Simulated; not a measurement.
# Molecular dynamics of CsBr

Input:

```yaml
accuracy: low
crystal:
  lattice:
    - [8.651244, 0.0, 0.0]
    - [0.0, 8.651244, 0.0]
    - [0.0, 0.0, 8.651244]
  atoms:
    - { symbol: Cs, position: [0.04625089, -0.02624579, -0.02320143] }
    - { symbol: Br, position: [0.20434118, 0.25366732, 0.21812305] }
    - { symbol: Cs, position: [-0.03403122, 0.01891027, 0.47066064] }
    - { symbol: Br, position: [0.24884087, 0.17297324, 0.72495797] }
    - { symbol: Cs, position: [-0.01573456, 0.50141588, -0.01933781] }
    - { symbol: Br, position: [0.26806199, 0.7578551, 0.29268507] }
    - { symbol: Cs, position: [-0.01015546, 0.52009476, 0.49908967] }
    - { symbol: Br, position: [0.26341672, 0.69111724, 0.78576989] }
    - { symbol: Cs, position: [0.53141045, 0.00801278, 0.01022151] }
    - { symbol: Br, position: [0.75446841, 0.24278264, 0.24753561] }
    - { symbol: Cs, position: [0.50101918, 0.02039758, 0.48761665] }
    - { symbol: Br, position: [0.7208344, 0.2532938, 0.74018202] }
    - { symbol: Cs, position: [0.46784868, 0.51803401, 0.07307733] }
    - { symbol: Br, position: [0.76439817, 0.76083272, 0.22238256] }
    - { symbol: Cs, position: [0.51208802, 0.51000752, 0.5198722] }
    - { symbol: Br, position: [0.77780725, 0.75000304, 0.73842625] }
basis:
  ecutwfc: 420.0
kpoints:
  mp_grid: { grid: [1, 1, 1] }
hamiltonian:
  xc: pbe
scf:
  occupations: { method: fermi_dirac, width: 0.05 }
  lower_state_search: "off"
md:
  timestep: 4.5
  n_steps: 400
  ensemble: nvt_langevin
  temperature: 650.0
  initial_velocities: maxwell_boltzmann
  seed: 776072
  friction: 0.01
```

Run as:

```bash
$ dft run input.yaml --threads 1 --pin off --max-ram 3072MiB --backend cpu --events-out ev --progress --plain --runs-dir out
```

It goes on from the last frame of an earlier run, with new velocities.

Output, in part (step lines):

```
md step     0: t =     0.00 fs  T =   609.4 K  F+E_penalty+E_count = -67657.97955066 eV  E_kin = 1.260285 eV  (7 SCF iters)
md step     1: t =     4.50 fs  T =   602.8 K  F+E_penalty+E_count = -67658.00465501 eV  E_kin = 1.246762 eV  (6 SCF iters)
md step     2: t =     9.00 fs  T =   688.2 K  F+E_penalty+E_count = -67658.02775254 eV  E_kin = 1.423209 eV  (6 SCF iters)
md step     3: t =    13.50 fs  T =   646.7 K  F+E_penalty+E_count = -67658.04711583 eV  E_kin = 1.337482 eV  (6 SCF iters)
md step     4: t =    18.00 fs  T =   671.9 K  F+E_penalty+E_count = -67658.06042555 eV  E_kin = 1.389581 eV  (6 SCF iters)
md step     5: t =    22.50 fs  T =   560.8 K  F+E_penalty+E_count = -67658.06355692 eV  E_kin = 1.159788 eV  (5 SCF iters)
md step     6: t =    27.00 fs  T =   492.9 K  F+E_penalty+E_count = -67658.06105194 eV  E_kin = 1.019321 eV  (5 SCF iters)
md step     7: t =    31.50 fs  T =   528.4 K  F+E_penalty+E_count = -67658.05479325 eV  E_kin = 1.092836 eV  (5 SCF iters)
[... lines left out ...]
md step   399: t =  1795.50 fs  T =   756.0 K  F+E_penalty+E_count = -67657.39109941 eV  E_kin = 1.563452 eV  (5 SCF iters)
md step   400: t =  1800.00 fs  T =   805.1 K  F+E_penalty+E_count = -67657.40805964 eV  E_kin = 1.665126 eV  (6 SCF iters)
```

The steps, from the saved trajectory:

```tsv
time (fs)	T (K)	potential energy less start (eV)
0.0	609	0.000
58.5	552	0.034
117.0	516	0.137
175.5	763	0.022
234.0	528	0.263
292.5	664	0.572
351.0	676	0.539
409.5	759	0.392
468.0	783	0.765
526.5	658	0.801
585.0	581	0.686
643.5	807	0.578
702.0	821	0.555
760.5	552	0.503
819.0	624	0.359
877.5	587	0.194
936.0	627	0.367
994.5	561	0.241
1053.0	646	0.097
1111.5	573	0.284
1170.0	499	0.397
1228.5	694	0.403
1287.0	460	0.436
1345.5	606	0.294
1404.0	675	0.181
1462.5	849	0.252
1521.0	514	0.426
1579.5	486	0.116
1638.0	548	0.046
1696.5	512	0.118
1755.0	744	0.452
```

All steps were run. A run of 1.8 ps of so small a system gives no equilibrium averages. Limits of this set-up: coarse k mesh, low accuracy level.

Mean squared displacements from the first frame to the last, about the centre of mass: Cs 0.51 Å², Br 0.37 Å².

Last frame:

```xyz
16
Lattice="8.6512 0.0000 0.0000 0.0000 8.6512 0.0000 0.0000 0.0000 8.6512" Properties=species:S:1:pos:R:3
Cs -0.828 -0.130 0.387
Br 0.999 2.214 2.490
Cs -0.674 0.333 4.807
Br 1.959 1.837 6.427
Cs -0.882 3.912 0.453
Br 1.383 6.523 2.336
Cs -0.900 4.834 4.269
Br 1.189 6.208 6.774
Cs 3.183 -0.508 0.309
Br 5.497 1.681 2.636
Cs 3.588 -0.416 4.872
Br 6.347 2.627 6.767
Cs 3.703 3.967 -0.204
Br 5.528 6.104 2.162
Cs 3.931 4.423 4.474
Br 5.561 6.449 6.862
```

The run took 22 min on 1 thread of Arm Neoverse V1 (shared host), peak memory 0.62 GiB.
